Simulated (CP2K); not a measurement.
# TePb2S (R-3m) in CP2K: reference runs, part 3 of 3

CP2K 2026.2. Earlier steps stand in the parts before.

## (11) Single point, PBE (atoms moved at random, drawn with an rms of 0.05 Å)

The input, tepb2s_scf.inp:

```
&GLOBAL
  PROJECT tepb2s_scf
  RUN_TYPE ENERGY_FORCE
  PRINT_LEVEL LOW
&END GLOBAL
&FORCE_EVAL
  METHOD QS
  STRESS_TENSOR ANALYTICAL
  &DFT
    BASIS_SET_FILE_NAME BASIS_MOLOPT_UZH
    POTENTIAL_FILE_NAME POTENTIAL_UZH
    &MGRID
      CUTOFF 450
      REL_CUTOFF 60
      NGRIDS 4
    &END MGRID
    &QS
      METHOD GPW
      EPS_DEFAULT 1.0E-10
    &END QS
    &KPOINTS
      SCHEME MONKHORST-PACK 7 7 4
      GAMMA_CENTERED T
      SYMMETRY T
      SYMMETRY_BACKEND SPGLIB
    &END KPOINTS
    &SCF
      SCF_GUESS ATOMIC
      EPS_SCF 1.0E-6
      MAX_SCF 100
      ADDED_MOS 14
      CHOLESKY OFF
      EPS_EIGVAL 1.0E-7
      &DIAGONALIZATION ON
        ALGORITHM STANDARD
      &END DIAGONALIZATION
      &MIXING ON
        METHOD BROYDEN_MIXING
        ALPHA 0.4
        BETA 1.5
        NBUFFER 8
      &END MIXING
      &SMEAR ON
        METHOD FERMI_DIRAC
        ELECTRONIC_TEMPERATURE [K] 580.226
      &END SMEAR
    &END SCF
    &XC
      &XC_FUNCTIONAL
        &GGA_X_PBE
        &END GGA_X_PBE
        &GGA_C_PBE
        &END GGA_C_PBE
      &END XC_FUNCTIONAL
    &END XC
    &PRINT
      &KPOINTS ON
      &END KPOINTS
      &MULLIKEN ON
      &END MULLIKEN
      &MO ON
        ENERGIES T
        OCCUPATION_NUMBERS T
        &EACH
          QS_SCF 0
        &END EACH
        ADD_LAST NUMERIC
      &END MO
      &LOWDIN ON
      &END LOWDIN
      &HIRSHFELD ON
        SHAPE_FUNCTION DENSITY
      &END HIRSHFELD
    &END PRINT
  &END DFT
  &SUBSYS
    &CELL
      A 4.4439521476 0.0000000000 0.0000000000
      B 2.2219760738 3.8485754530 0.0000000000
      C 0.0000000000 -2.5657169687 7.2598916063
      PERIODIC XYZ
    &END CELL
    &COORD
      Pb  2.3131281983 1.2679324259 1.6266367935
      Pb  4.4985527657 0.0200010466 5.6425256944
      Te  2.2787320087 -1.2556015901 3.6149033077
      S   0.0186401573 0.0135970171 0.0254604399
    &END COORD
    &KIND Pb
      BASIS_SET TZVP-MOLOPT-PBE-GTH-q4
      POTENTIAL GTH-PBE-q4
    &END KIND
    &KIND Te
      BASIS_SET TZVP-MOLOPT-PBE-GTH-q6
      POTENTIAL GTH-PBE-q6
    &END KIND
    &KIND S
      BASIS_SET TZVP-MOLOPT-PBE-GTH-q6
      POTENTIAL GTH-PBE-q6
    &END KIND
    &PRINT
      &ATOMIC_COORDINATES ON
      &END ATOMIC_COORDINATES
      &CELL ON
      &END CELL
    &END PRINT
  &END SUBSYS
  &PRINT
    &FORCES ON
    &END FORCES
    &STRESS_TENSOR ON
    &END STRESS_TENSOR
  &END PRINT
&END FORCE_EVAL
```

Potentials or basis: POTENTIAL_UZH Pb GTH-PBE-q4, Te GTH-PBE-q6, S GTH-PBE-q6; TZVP-MOLOPT-PBE-GTH basis.

The run is started by

```
$ OMP_NUM_THREADS=1 mpirun -n 3 cp2k.psmp -i tepb2s_scf.inp -o tepb2s_scf.out
```

tepb2s_scf.out:

```text

 CP2K| version string:                                       CP2K version 2026.2
 CP2K| Input file name                                            tepb2s_scf.inp

 GLOBAL| Force Environment number                                              1
 GLOBAL| Basis set file name                                    BASIS_MOLOPT_UZH
 GLOBAL| Potential file name                                       POTENTIAL_UZH
 GLOBAL| MM Potential file name                                     MM_POTENTIAL
 GLOBAL| Coordinate file name                                      __STD_INPUT__
 GLOBAL| Method name                                                        CP2K
 GLOBAL| Project name                                                 tepb2s_scf
 GLOBAL| Run type                                                   ENERGY_FORCE
 GLOBAL| FFT library                                                       FFTW3
[... 6 lines left out ...]
 GLOBAL| Total number of message passing processes                             3
 GLOBAL| Number of threads for this process                                    1
 GLOBAL| CPU model name                                                  UNKNOWN

 CELL| Volume [angstrom^3]:                                           124.165092
 CELL| Vector a [angstrom]:       4.444     0.000     0.000   |a| =     4.443952
 CELL| Vector b [angstrom]:       2.222     3.849     0.000   |b| =     4.443952
 CELL| Vector c [angstrom]:       0.000    -2.566     7.260   |c| =     7.699930
 CELL| Angle (b,c), alpha [degree]:                                   106.772419
 CELL| Angle (a,c), beta  [degree]:                                    90.000000
 CELL| Angle (a,b), gamma [degree]:                                    60.000000
 CELL| Numerically orthorhombic:                                              NO
 CELL| Periodicity                                                           XYZ

 CELL_REF| Volume [angstrom^3]:                                       124.165092
 CELL_REF| Vector a [angstrom     4.444     0.000     0.000   |a| =     4.443952
 CELL_REF| Vector b [angstrom     2.222     3.849     0.000   |b| =     4.443952
 CELL_REF| Vector c [angstrom     0.000    -2.566     7.260   |c| =     7.699930
 CELL_REF| Angle (b,c), alpha [degree]:                               106.772419
 CELL_REF| Angle (a,c), beta  [degree]:                                90.000000
 CELL_REF| Angle (a,b), gamma [degree]:                                60.000000
 CELL_REF| Numerically orthorhombic:                                          NO
 CELL_REF| Periodicity                                                       XYZ

[... 8 lines left out ...]
 TOTAL NUMBERS AND MAXIMUM NUMBERS

  Total number of            - Atomic kinds:                                   3
                             - Atoms:                                          4
                             - Shell sets:                                     4
[... 568 lines left out ...]

 [... the levels of further k-points ...]

 !-----------------------------------------------------------------------------!
                     Mulliken Population Analysis

 #  Atom  Element  Kind  Atomic population                           Net charge
       1     Pb       1          3.320785                              0.679215
       2     Pb       1          3.327003                              0.672997
       3     Te       2          6.570652                             -0.570652
       4     S        3          6.781561                             -0.781561
 # Total charge                             20.000000                 -0.000000

 !-----------------------------------------------------------------------------!

 !-----------------------------------------------------------------------------!
                           Hirshfeld Charges

  #Atom  Element  Kind  Ref Charge     Population                    Net charge
      1       Pb     1       4.000          3.766                         0.234
      2       Pb     1       4.000          3.760                         0.240
      3       Te     2       6.000          6.179                        -0.179
      4       S      3       6.000          6.295                        -0.295

  Total Charge                                                           -0.000
 !-----------------------------------------------------------------------------!

 LOWDIN POPULATION ANALYSIS

 #  Atom  Element  Kind  Atomic population                           Net charge
       1     Pb       1          4.136895                             -0.136895
       2     Pb       1          4.111159                             -0.111159
       3     Te       2          5.539072                              0.460928
       4     S        3          6.212875                             -0.212875
 # Total charge                             20.000000                 -0.000000

 ENERGY| Total FORCE_EVAL ( QS ) energy [hartree]            -25.516975024115588

 FORCES| Atomic forces [hartree/bohr]
 FORCES|   Atom     x               y               z               |f|
 FORCES|      1 -1.04387374E-03  1.11806037E-03  1.38632343E-03   2.06437013E-03
 FORCES|      2  7.75801963E-04 -6.85051480E-04 -1.72232572E-03   2.00937058E-03
 FORCES|      3 -1.17800695E-03 -8.27820976E-04  2.40447517E-03   2.80258609E-03
 FORCES|      4  1.44607851E-03  3.94326239E-04 -2.06861880E-03   2.55456845E-03
 FORCES| Sum    -2.19805369E-10 -4.85841409E-07 -1.45918031E-07
 FORCES| Total atomic force                                       5.07280982E-07

 STRESS| Analytical stress tensor [bar]
 STRESS|                        x                   y                   z
 STRESS|      x        5.10680263892E+03   1.83901766959E+02   2.64066700400E+01
 STRESS|      y        1.83901766959E+02   5.91232108239E+03  -3.09044222419E+02
 STRESS|      z        2.64066700400E+01  -3.09044222419E+02   4.96229027153E+03
 STRESS| 1/3 Trace                                             5.32713799761E+03
 STRESS| Determinant                                           1.49164022075E+11

 STRESS| Eigenvectors and eigenvalues of the analytical stress tensor [bar]
 STRESS|                        1                   2                   3
 STRESS| Eigenvalues   4.84518756906E+03   5.10134910664E+03   6.03487731714E+03
 STRESS|      x          -0.310893921917      0.933263539282      0.179900348979
 STRESS|      y           0.313430560645     -0.078020977808      0.946400555091
 STRESS|      z           0.897277132757      0.350616447517     -0.268257066564
```

It took 30 s on 3 MPI ranks of Arm Neoverse N1, shared host.


Caveat: spin-orbit coupling is left out, which as a rule narrows the gap of such compounds by several tenths of an eV; an odd mesh through Γ misses points on the zone boundary, where band edges often lie; the basis of atomic orbitals isn't converged, which shifts pressures, moduli and gaps.
